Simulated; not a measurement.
**CH3Ga (singlet): correlated methods under varied settings**

What do other methods and options give for CH3Ga (singlet) at this geometry, and how long do they take?

Method: the settings change from run to run; program: unnamed code, Gaussian basis.

27 further runs of the same task are left out: 1 for a known fault of the program, 11 that didn't finish, 15 set aside as unsound or not needed.

## Step 1: The system

The geometry is a PBE0/def2-TZVP stationary point (not a proven minimum) of the parent state, kept for this charge and spin. No spin-orbit coupling is included. The filled d shell of Ga may be among the frozen orbitals whatever the setting's name suggests; the logs give the count.

5 atoms, charge 0, spin multiplicity 1.

Atoms are counted from 1 here; the program's logs count them from 0.

Bond lengths: C1–Ga2 1.956 Å, C1–H3 1.090 Å, C1–H4 1.087 Å, Ga2–H5 1.596 Å. Angles: Ga2–C1–H3 122.8°, Ga2–C1–H4 123.5°, H3–C1–H4 113.7°, C1–Ga2–H5 119.5°.

## Step 2: CASSCF(8,6)/STO-3G

Contents of in.yaml:

```yaml
crystal:
  periodic: [false, false, false]
  atoms:
    - {symbol: C, position_ang: [0.000000, 0.082980, 1.625733]}
    - {symbol: Ga, position_ang: [0.000000, -0.036718, -0.326926]}
    - {symbol: H, position_ang: [0.000000, 1.033629, 2.158538]}
    - {symbol: H, position_ang: [0.000000, -0.785147, 2.279606]}
    - {symbol: H, position_ang: [0.000000, 1.302631, -1.195794]}
basis:
  gaussian: {orbitals: STO-3G}
correlation: {active_space: {window: {electrons: 8, orbitals: 6}}}
output: {forces: true}
```

Launch:

```console
$ dft run in.yaml --threads 1 --pin off --events-out ev --progress --plain --max-ram 2393MiB
```

Log:

```text
Functional definition: HF
  name "HF"
  cite "Fock, Z. Phys. 61, 126 (1930) doi:10.1007/BF01340294"
  parent pbe
  exchange = exact_x
  correlation = 0
281 factors; integrals over basis functions are off by at most 8.9e-5 eV
mean field evaluation 1: about -52783.2559 eV, gradient 2.3e1 eV
mean field evaluation 2: about -52783.2808 eV, gradient 2.3e1 eV
mean field evaluation 4: about -52785.7801 eV, gradient 3.9e0 eV
mean field evaluation 8: about -52785.9825 eV, gradient 1.1e-1 eV
mean field evaluation 16: about -52769.7681 eV, gradient 1.2e1 eV
mean field evaluation 32: about -52771.9413 eV, gradient 2.5e0 eV
mean field evaluation 64: about -52785.7506 eV, gradient 2.0e0 eV
mean field evaluation 96: about -52782.8011 eV, gradient 1.4e1 eV
mean field evaluation 128: about -52772.0808 eV, gradient 6.9e-2 eV
mean field -52785.98172586 eV, -1939.8490488017 hartree, gradient 1.6e-6 eV, S^2 0.000000; 7 other end points of the search recorded, 0 dependent functions left out
reference -52785.98172586 eV, -1939.8490488017 hartree; 20, 20 occupied and 6, 6 virtual orbitals, 281 factors
state -52792.11487284 eV, -1940.0744377961 hartree
the calculation of the forces begins
Total energy: -52792.11487284 eV, -1940.0744377961 hartree
Atom 0 at     0.000000     0.082980     1.625733 Å, force     0.000000    -0.159307    -2.677118 eV/Å
Atom 1 at     0.000000    -0.036718    -0.326926 Å, force    -0.000000     1.420891     2.563786 eV/Å
Atom 2 at     0.000000     1.033629     2.158538 Å, force    -0.000000    -0.204695    -0.370459 eV/Å
Atom 3 at     0.000000    -0.785147     2.279606 Å, force     0.000000     0.140842    -0.314666 eV/Å
Atom 4 at     0.000000     1.302631    -1.195794 Å, force     0.000000    -1.197731     0.798457 eV/Å
Dipole moment:     0.000000    -0.014600     0.022486 e Å
```

Run time: 1.5 s. Hardware: 1 thread of Arm Neoverse V2, shared host.

From the report: 225 determinants; active occupations 2.00, 2.00, 1.71, 1.21, 0.79, 0.29.

## Step 3: CISD/cc-pVDZ

in.yaml, as its differences from that of step 2:

```diff
@@ -9,4 +9,5 @@
 basis:
-  gaussian: {orbitals: STO-3G}
-correlation: {active_space: {window: {electrons: 8, orbitals: 6}}}
+  gaussian: {orbitals: cc-pVDZ, fitting: {mean_field: def2-universal-jkfit}}
+correlation: {active_space: {ras: {orbitals: [10, 0, 36], electrons: 20, max_holes: 2, max_particles: 2}, fixed_orbitals: true}}
+scf: {lower_state_search: full}
 output: {forces: true}
```

Same command.

Log:

```text
Functional definition: HF
  name "HF"
  cite "Fock, Z. Phys. 61, 126 (1930) doi:10.1007/BF01340294"
  parent pbe
  exchange = exact_x
  correlation = 0
395 factors; integrals over basis functions are off by at most 4.0e-1 eV
mean field evaluation 1: about -53402.6934 eV, gradient 3.5e1 eV
mean field evaluation 2: about -53403.6215 eV, gradient 3.3e1 eV
mean field evaluation 4: about -53407.0601 eV, gradient 9.8e-1 eV
mean field evaluation 8: about -53407.0749 eV, gradient 1.7e-6 eV
mean field evaluation 16: about -53406.3595 eV, gradient 6.1e0 eV
mean field evaluation 32: about -53407.0723 eV, gradient 3.8e-1 eV
mean field -53407.07487663 eV, -1962.6738011007 hartree, gradient 1.7e-6 eV, S^2 0.000000; 6 other end points of the search recorded, 0 dependent functions left out
reference -53407.07487663 eV, -1962.6738011007 hartree; 20, 20 occupied and 36, 36 virtual orbitals, 395 factors
state -53413.59139330 eV, -1962.9132786711 hartree
the calculation of the forces begins
Total energy: -53413.59139330 eV, -1962.9132786711 hartree
Atom 0 at     0.000000     0.082980     1.625733 Å, force    -0.000000    -1.888553    -2.264986 eV/Å
Atom 1 at     0.000000    -0.036718    -0.326926 Å, force    -0.000000     2.616757     3.607608 eV/Å
Atom 2 at     0.000000     1.033629     2.158538 Å, force    -0.000000     0.577558    -0.593157 eV/Å
Atom 3 at     0.000000    -0.785147     2.279606 Å, force     0.000000    -0.274127     0.076911 eV/Å
Atom 4 at     0.000000     1.302631    -1.195794 Å, force     0.000000    -1.031635    -0.826376 eV/Å
Dipole moment:    -0.000000    -0.324851    -0.496377 e Å
```

Run time: 5.5 s. Hardware: 1 thread of Arm Neoverse V2, shared host.

From the report: 95,953 determinants.

## Step 4: BCCD(T) on RHF/cc-pVDZ

Contents of in.yaml:

```yaml
crystal:
  periodic: [false, false, false]
  atoms:
    - {symbol: C, position_ang: [0.000000, 0.082980, 1.625733]}
    - {symbol: Ga, position_ang: [0.000000, -0.036718, -0.326926]}
    - {symbol: H, position_ang: [0.000000, 1.033629, 2.158538]}
    - {symbol: H, position_ang: [0.000000, -0.785147, 2.279606]}
    - {symbol: H, position_ang: [0.000000, 1.302631, -1.195794]}
basis:
  gaussian: {orbitals: cc-pVDZ}
magnetization: {spin_polarized: false}
correlation: {method: bccd_t, electrons: outside_noble_gas}
accuracy: high
```

The command is unchanged.

Log:

```text
Functional definition: HF
  name "HF"
  cite "Fock, Z. Phys. 61, 126 (1930) doi:10.1007/BF01340294"
  parent pbe
  exchange = exact_x
  correlation = 0
1226 factors; integrals over basis functions are off by at most 4.7e-9 eV
mean field evaluation 1: about -53402.6691 eV, gradient 3.5e1 eV
mean field evaluation 2: about -53402.6987 eV, gradient 3.5e1 eV
mean field evaluation 4: about -53406.9887 eV, gradient 3.0e0 eV
mean field evaluation 8: about -53407.0759 eV, gradient 2.1e-1 eV
mean field evaluation 16: about -53402.6697 eV, gradient 3.5e1 eV
mean field evaluation 32: about -53404.9769 eV, gradient 2.2e-6 eV
mean field evaluation 64: about -53404.9760 eV, gradient 2.9e-2 eV
mean field evaluation 96: about -53404.9647 eV, gradient 1.3e0 eV
mean field -53407.07716660 eV, -1962.6738852555 hartree, gradient 7.1e-8 eV, S^2 0.000000; 6 other end points of the search recorded, 0 dependent functions left out; unrestricted orbitals would lower it
mean field evaluation 128: about -53407.8822 eV, gradient 2.1e0 eV
mean field evaluation 160: about -53407.0772 eV, gradient 2.3e-3 eV
mean field evaluation 192: about -53409.0180 eV, gradient 1.8e-2 eV
mean field evaluation 224: about -53407.0772 eV, gradient 1.1e-2 eV
mean field evaluation 256: about -53409.0147 eV, gradient 4.6e-1 eV
mean field evaluation 288: about -53406.9071 eV, gradient 9.7e-1 eV
determinant -53407.07716660 eV, -1962.6738852555 hartree, with singles and doubles -53413.74226118 eV, -1962.9188229637 hartree
determinant -53404.97692998 eV, -1962.5967029831 hartree, with singles and doubles -53410.64591723 eV, -1962.8050344220 hartree
unrestricted determinant -53409.01801380 eV, -1962.7452100745 hartree, S^2 1.0133
15 core orbitals not correlated: weight in the atoms' cores, before any rotation towards them, 0.998 or more for the frozen orbitals, at most 0.002 for the correlated occupied ones
reference -53407.07716660 eV, -1962.6738852555 hartree; 5, 5 occupied and 36, 36 virtual orbitals, 1226 factors
second order -5.96565203 eV of doubles, -0.00000000 eV of singles
cycle   1  -6.62947904 eV  change    3.6e-2 eV  update   1.6e-2
cycle   2  -6.63890163 eV  change   -9.4e-3 eV  update   6.4e-3
cycle   3  -6.64045492 eV  change   -1.6e-3 eV  update   2.4e-3
cycle   4  -6.63884395 eV  change    1.6e-3 eV  update   5.6e-4
cycle   5  -6.63903258 eV  change   -1.9e-4 eV  update   3.2e-4
cycle   6  -6.63907490 eV  change   -4.2e-5 eV  update   1.4e-4
cycle   7  -6.63913136 eV  change   -5.6e-5 eV  update   7.0e-5
cycle   8  -6.63915904 eV  change   -2.8e-5 eV  update   2.5e-5
cycle   9  -6.63916435 eV  change   -5.3e-6 eV  update   9.4e-6
cycle  10  -6.63916550 eV  change   -1.1e-6 eV  update   3.6e-6
cycle  11  -6.63916599 eV  change   -5.0e-7 eV  update   1.3e-6
cycle  12  -6.63916651 eV  change   -5.2e-7 eV  update   5.4e-7
cycle  13  -6.63916655 eV  change   -3.3e-8 eV  update   2.0e-7
cycle  14  -6.63916648 eV  change    7.1e-8 eV  update   9.2e-8
cycle  15  -6.63916652 eV  change   -4.5e-8 eV  update   4.6e-8
cycle  16  -6.63916652 eV  change   -4.9e-9 eV  update   3.3e-8
cycle  17  -6.63916676 eV  change   -2.3e-7 eV  update   1.0e-7
cycle  18  -6.63916676 eV  change   -8.8e-9 eV  update   3.6e-8
cycle  19  -6.63916678 eV  change   -1.7e-8 eV  update   1.5e-8
cycle  20  -6.63916678 eV  change   -3.2e-9 eV  update   6.4e-9
cycle  21  -6.63916678 eV  change   7.2e-10 eV  update   2.1e-9
cycle  22  -6.63916678 eV  change   3.7e-10 eV  update  7.5e-10
perturbative correction -0.33216025 eV, -0.0122066640 hartree
Total energy: -53414.04849363 eV, -1962.9300767986 hartree
```

It took 7.5 s on 1 thread of Arm Neoverse V2, shared host.

From the report: correlation -6.9713 eV; largest double amplitude 0.17.

## Step 5: CCSDT(Q)/B on RHF/cc-pVDZ

in.yaml, as its differences from that of step 4:

```diff
@@ -11,3 +11,2 @@
 magnetization: {spin_polarized: false}
-correlation: {method: bccd_t, electrons: outside_noble_gas}
-accuracy: high
+correlation: {method: ccsdt_q_b, electrons: outside_noble_gas}
```

Launched as before.

Log:

```text
Functional definition: HF
  name "HF"
  cite "Fock, Z. Phys. 61, 126 (1930) doi:10.1007/BF01340294"
  parent pbe
  exchange = exact_x
  correlation = 0
1093 factors; integrals over basis functions are off by at most 1.7e-7 eV
mean field evaluation 1: about -53402.6730 eV, gradient 3.5e1 eV
mean field evaluation 2: about -53402.6975 eV, gradient 3.5e1 eV
mean field evaluation 4: about -53406.9885 eV, gradient 3.0e0 eV
mean field evaluation 8: about -53407.0759 eV, gradient 2.1e-1 eV
mean field evaluation 16: about -53402.6737 eV, gradient 3.5e1 eV
mean field evaluation 32: about -53404.9769 eV, gradient 1.3e-6 eV
mean field evaluation 64: about -53405.6348 eV, gradient 7.6e0 eV
mean field evaluation 96: about -53404.9750 eV, gradient 3.3e-1 eV
mean field -53407.07716655 eV, -1962.6738852535 hartree, gradient 1.8e-6 eV, S^2 0.000000; 6 other end points of the search recorded, 0 dependent functions left out; unrestricted orbitals would lower it
mean field evaluation 128: about -53408.7280 eV, gradient 4.1e0 eV
mean field evaluation 160: about -53407.0772 eV, gradient 1.3e-2 eV
mean field evaluation 192: about -53409.0180 eV, gradient 2.0e-2 eV
mean field evaluation 224: about -53407.0772 eV, gradient 1.2e-2 eV
mean field evaluation 256: about -53409.0147 eV, gradient 4.5e-1 eV
mean field evaluation 288: about -53406.9129 eV, gradient 9.7e-1 eV
determinant -53407.07716655 eV, -1962.6738852535 hartree, with singles and doubles -53413.74226243 eV, -1962.9188230095 hartree
determinant -53404.97692994 eV, -1962.5967029817 hartree, with singles and doubles -53410.64610132 eV, -1962.8050411874 hartree
unrestricted determinant -53409.01801375 eV, -1962.7452100727 hartree, S^2 1.0133
15 core orbitals not correlated: weight in the atoms' cores, before any rotation towards them, 0.998 or more for the frozen orbitals, at most 0.002 for the correlated occupied ones
reference -53407.07716655 eV, -1962.6738852535 hartree; 5, 5 occupied and 36, 36 virtual orbitals, 1093 factors
second order -5.96565199 eV of doubles, -0.00000000 eV of singles
cycle   1  -6.27878498 eV  change   -3.1e-1 eV  update   1.1e-1
cycle   2  -6.67598441 eV  change   -4.0e-1 eV  update   6.4e-2
cycle   3  -7.01229203 eV  change   -3.4e-1 eV  update   3.5e-2
cycle   4  -7.00139524 eV  change    1.1e-2 eV  update   1.3e-2
cycle   5  -6.99416666 eV  change    7.2e-3 eV  update   7.4e-3
cycle   6  -6.99887928 eV  change   -4.7e-3 eV  update   2.9e-3
cycle   7  -7.00218925 eV  change   -3.3e-3 eV  update   1.6e-3
cycle   8  -7.00168082 eV  change    5.1e-4 eV  update   6.9e-4
cycle   9  -7.00160598 eV  change    7.5e-5 eV  update   3.3e-4
cycle  10  -7.00178587 eV  change   -1.8e-4 eV  update   1.4e-4
cycle  11  -7.00164858 eV  change    1.4e-4 eV  update   7.6e-5
cycle  12  -7.00164739 eV  change    1.2e-6 eV  update   3.2e-5
cycle  13  -7.00164430 eV  change    3.1e-6 eV  update   1.5e-5
cycle  14  -7.00165223 eV  change   -7.9e-6 eV  update   9.0e-6
cycle  15  -7.00164663 eV  change    5.6e-6 eV  update   4.8e-6
cycle  16  -7.00165230 eV  change   -5.7e-6 eV  update   2.5e-6
cycle  17  -7.00165308 eV  change   -7.7e-7 eV  update   1.5e-6
cycle  18  -7.00165251 eV  change    5.7e-7 eV  update   7.5e-7
perturbative correction -0.03077073 eV, -0.0011308034 hartree
Total energy: -53414.10958978 eV, -1962.9323220406 hartree
```

It took 13 s on 1 thread of Arm Neoverse V2, shared host.

From the report: correlation -7.0324 eV; T1 0.025; largest double amplitude 0.20.

## Step 6: CCSD on RHF/def2-SVP

in.yaml, as its differences from that of step 5:

```diff
@@ -9,4 +9,6 @@
 basis:
-  gaussian: {orbitals: cc-pVDZ}
+  gaussian: {orbitals: def2-SVP, fitting: {mean_field: def2-universal-jkfit}}
 magnetization: {spin_polarized: false}
-correlation: {method: ccsdt_q_b, electrons: outside_noble_gas}
+hamiltonian: {pseudopotentials: {relativity: scalar}}
+correlation: {method: ccsd, electrons: outside_noble_gas}
+scf: {omitted_lower_state_checks: [cluster_reference]}
```

The command is unchanged.

Log:

```text
Functional definition: HF
  name "HF"
  cite "Fock, Z. Phys. 61, 126 (1930) doi:10.1007/BF01340294"
  parent pbe
  exchange = exact_x
  correlation = 0
these checks for a lower state are left out or cut short: cluster_reference
395 factors; integrals over basis functions are off by at most 4.0e-1 eV
mean field evaluation 1: about -53805.8761 eV, gradient 3.5e1 eV
mean field evaluation 2: about -53806.7775 eV, gradient 3.3e1 eV
mean field evaluation 4: about -53810.2911 eV, gradient 1.1e0 eV
mean field evaluation 8: about -53810.3052 eV, gradient 8.0e-7 eV
mean field evaluation 16: about -53809.5794 eV, gradient 6.4e0 eV
mean field evaluation 32: about -53810.3029 eV, gradient 3.8e-1 eV
mean field -53810.30517779 eV, -1977.4922413490 hartree, gradient 8.0e-7 eV, S^2 0.000000; 6 other end points of the search recorded, 0 dependent functions left out; unrestricted orbitals would lower it
15 core orbitals not correlated: weight in the atoms' cores, before any rotation towards them, 0.998 or more for the frozen orbitals, at most 0.002 for the correlated occupied ones
reference -53810.30517779 eV, -1977.4922413490 hartree; 5, 5 occupied and 41, 41 virtual orbitals, 395 factors
second order -5.93282255 eV of doubles, -0.00000000 eV of singles
cycle   1  -6.22735173 eV  change   -2.9e-1 eV  update   9.6e-2
cycle   2  -6.51570291 eV  change   -2.9e-1 eV  update   3.9e-2
cycle   3  -6.62165168 eV  change   -1.1e-1 eV  update   2.2e-2
cycle   4  -6.62037171 eV  change    1.3e-3 eV  update   6.7e-3
cycle   5  -6.62299263 eV  change   -2.6e-3 eV  update   3.2e-3
cycle   6  -6.62292255 eV  change    7.0e-5 eV  update   1.1e-3
cycle   7  -6.62305377 eV  change   -1.3e-4 eV  update   4.3e-4
cycle   8  -6.62333811 eV  change   -2.8e-4 eV  update   2.0e-4
cycle   9  -6.62324382 eV  change    9.4e-5 eV  update   8.3e-5
cycle  10  -6.62322759 eV  change    1.6e-5 eV  update   4.3e-5
cycle  11  -6.62324258 eV  change   -1.5e-5 eV  update   1.8e-5
cycle  12  -6.62323733 eV  change    5.2e-6 eV  update   5.4e-6
Total energy: -53816.92841513 eV, -1977.7356408317 hartree
Relativity: scalar
Checks for a lower state left out: cluster_reference
```

Run time: 1.2 s. Hardware: 1 thread of Arm Neoverse V2, shared host.

From the report: correlation -6.6232 eV; T1 0.025; largest double amplitude 0.17.

## Step 7: CCSD on RHF/def2-SVP

Contents of in.yaml:

```yaml
crystal:
  periodic: [false, false, false]
  atoms:
    - {symbol: C, position_ang: [0.000000, 0.082980, 1.625733]}
    - {symbol: Ga, position_ang: [0.000000, -0.036718, -0.326926]}
    - {symbol: H, position_ang: [0.000000, 1.033629, 2.158538]}
    - {symbol: H, position_ang: [0.000000, -0.785147, 2.279606]}
    - {symbol: H, position_ang: [0.000000, 1.302631, -1.195794]}
basis:
  gaussian: {orbitals: def2-SVP}
magnetization: {spin_polarized: false}
correlation: {method: ccsd, electrons: valence, diis_vectors: 2}
accuracy: high
scf: {lower_state_search: light}
```

The command is unchanged.

Log:

```text
Functional definition: HF
  name "HF"
  cite "Fock, Z. Phys. 61, 126 (1930) doi:10.1007/BF01340294"
  parent pbe
  exchange = exact_x
  correlation = 0
1240 factors; integrals over basis functions are off by at most 4.7e-9 eV
mean field evaluation 1: about -53395.9139 eV, gradient 3.5e1 eV
mean field evaluation 2: about -53395.9376 eV, gradient 3.5e1 eV
mean field evaluation 4: about -53400.3038 eV, gradient 3.2e0 eV
mean field evaluation 8: about -53400.3877 eV, gradient 3.0e-1 eV
mean field evaluation 16: about -53395.9146 eV, gradient 3.5e1 eV
mean field evaluation 32: about -53398.1843 eV, gradient 4.0e-6 eV
mean field evaluation 64: about -53400.3669 eV, gradient 5.0e-1 eV
mean field evaluation 96: about -53398.1843 eV, gradient 1.4e-2 eV
mean field -53400.39010714 eV, -1962.4281403531 hartree, gradient 6.4e-8 eV, S^2 0.000000; 6 other end points of the search recorded, 0 dependent functions left out; unrestricted orbitals would lower it
mean field evaluation 128: about -53402.3074 eV, gradient 5.5e-1 eV
mean field evaluation 160: about -53395.9139 eV, gradient 2.5e1 eV
mean field evaluation 192: about -53400.7085 eV, gradient 1.3e1 eV
mean field evaluation 224: about -53401.4531 eV, gradient 3.8e0 eV
mean field evaluation 256: about -53400.7928 eV, gradient 1.1e-1 eV
mean field evaluation 288: about -53400.3898 eV, gradient 8.2e-2 eV
determinant -53400.39010714 eV, -1962.4281403531 hartree, with singles and doubles -53410.63823209 eV, -1962.8047519983 hartree
determinant -53398.18434720 eV, -1962.3470801703 hartree, with singles and doubles -53407.50719931 eV, -1962.6896886661 hartree
unrestricted determinant -53402.31503491 eV, -1962.4988801437 hartree, S^2 1.0129
10 core orbitals not correlated: weight in the atoms' cores, before any rotation towards them, 1.000 or more for the frozen orbitals, at most 0.000 for the correlated occupied ones
reference -53400.39010714 eV, -1962.4281403531 hartree; 10, 10 occupied and 41, 41 virtual orbitals, 1240 factors
second order -9.95396904 eV of doubles, -0.00000000 eV of singles
cycle   1  -10.24823241 eV  change   -1.1e-4 eV  update   1.1e-3
cycle   2  -10.24833509 eV  change   -1.0e-4 eV  update   7.1e-4
cycle   3  -10.24805389 eV  change    2.8e-4 eV  update   3.8e-4
cycle   4  -10.24814028 eV  change   -8.6e-5 eV  update   1.2e-4
cycle   5  -10.24835404 eV  change   -2.1e-4 eV  update   6.7e-5
cycle   6  -10.24837835 eV  change   -2.4e-5 eV  update   3.1e-5
cycle   7  -10.24840585 eV  change   -2.8e-5 eV  update   1.9e-5
cycle   8  -10.24840182 eV  change    4.0e-6 eV  update   1.1e-5
cycle   9  -10.24839667 eV  change    5.1e-6 eV  update   5.6e-6
cycle  10  -10.24838952 eV  change    7.2e-6 eV  update   3.2e-6
cycle  11  -10.24838526 eV  change    4.3e-6 eV  update   1.9e-6
cycle  12  -10.24838433 eV  change    9.3e-7 eV  update   1.1e-6
cycle  13  -10.24838427 eV  change    5.7e-8 eV  update   7.3e-7
cycle  14  -10.24838440 eV  change   -1.3e-7 eV  update   4.5e-7
cycle  15  -10.24838462 eV  change   -2.2e-7 eV  update   2.4e-7
cycle  16  -10.24838489 eV  change   -2.7e-7 eV  update   1.5e-7
cycle  17  -10.24838508 eV  change   -1.9e-7 eV  update   9.0e-8
cycle  18  -10.24838483 eV  change    2.5e-7 eV  update   7.5e-8
cycle  19  -10.24838489 eV  change   -5.8e-8 eV  update   3.7e-8
cycle  20  -10.24838447 eV  change    4.2e-7 eV  update   1.8e-7
cycle  21  -10.24838447 eV  change   -3.3e-9 eV  update   6.5e-8
cycle  22  -10.24838440 eV  change    7.1e-8 eV  update   2.9e-8
cycle  23  -10.24838439 eV  change    1.2e-8 eV  update   1.2e-8
cycle  24  -10.24838438 eV  change    6.7e-9 eV  update   5.0e-9
cycle  25  -10.24838438 eV  change    2.6e-9 eV  update   2.5e-9
cycle  26  -10.24838438 eV  change   2.5e-10 eV  update   1.0e-9
Total energy: -53410.63849152 eV, -1962.8047615324 hartree
```

Wall time 8.5 s (1 thread of Arm Neoverse V2, shared host).

From the report: correlation -10.2484 eV; T1 0.020; largest double amplitude 0.17.

## Step 8: CISD/cc-pVDZ

in.yaml, as its differences from that of step 7:

```diff
@@ -9,6 +9,4 @@
 basis:
-  gaussian: {orbitals: def2-SVP}
-magnetization: {spin_polarized: false}
-correlation: {method: ccsd, electrons: valence, diis_vectors: 2}
+  gaussian: {orbitals: cc-pVDZ}
+correlation: {active_space: {ras: {orbitals: [5, 0, 36], electrons: 10, max_holes: 2, max_particles: 2}, fixed_orbitals: true}}
 accuracy: high
-scf: {lower_state_search: light}
```

The command is unchanged.

Log:

```text
Functional definition: HF
  name "HF"
  cite "Fock, Z. Phys. 61, 126 (1930) doi:10.1007/BF01340294"
  parent pbe
  exchange = exact_x
  correlation = 0
1226 factors; integrals over basis functions are off by at most 4.7e-9 eV
mean field evaluation 1: about -53402.6691 eV, gradient 3.5e1 eV
mean field evaluation 2: about -53402.6987 eV, gradient 3.5e1 eV
mean field evaluation 4: about -53406.9887 eV, gradient 3.0e0 eV
mean field evaluation 8: about -53407.0759 eV, gradient 2.1e-1 eV
mean field evaluation 16: about -53401.1559 eV, gradient 2.9e1 eV
mean field evaluation 32: about -53407.0384 eV, gradient 5.1e-1 eV
mean field evaluation 64: about -53407.0767 eV, gradient 1.4e-1 eV
mean field -53407.07716660 eV, -1962.6738852555 hartree, gradient 7.1e-8 eV, S^2 0.000000; 6 other end points of the search recorded, 0 dependent functions left out
reference -53407.07716660 eV, -1962.6738852555 hartree; 20, 20 occupied and 36, 36 virtual orbitals, 1226 factors
state -53413.13874287 eV, -1962.8966440748 hartree
Total energy: -53413.13874287 eV, -1962.8966440748 hartree
```

Wall time 2.3 s (1 thread of Arm Neoverse V2, shared host).

From the report: 24,101 determinants.

[end of part 1 of 2]
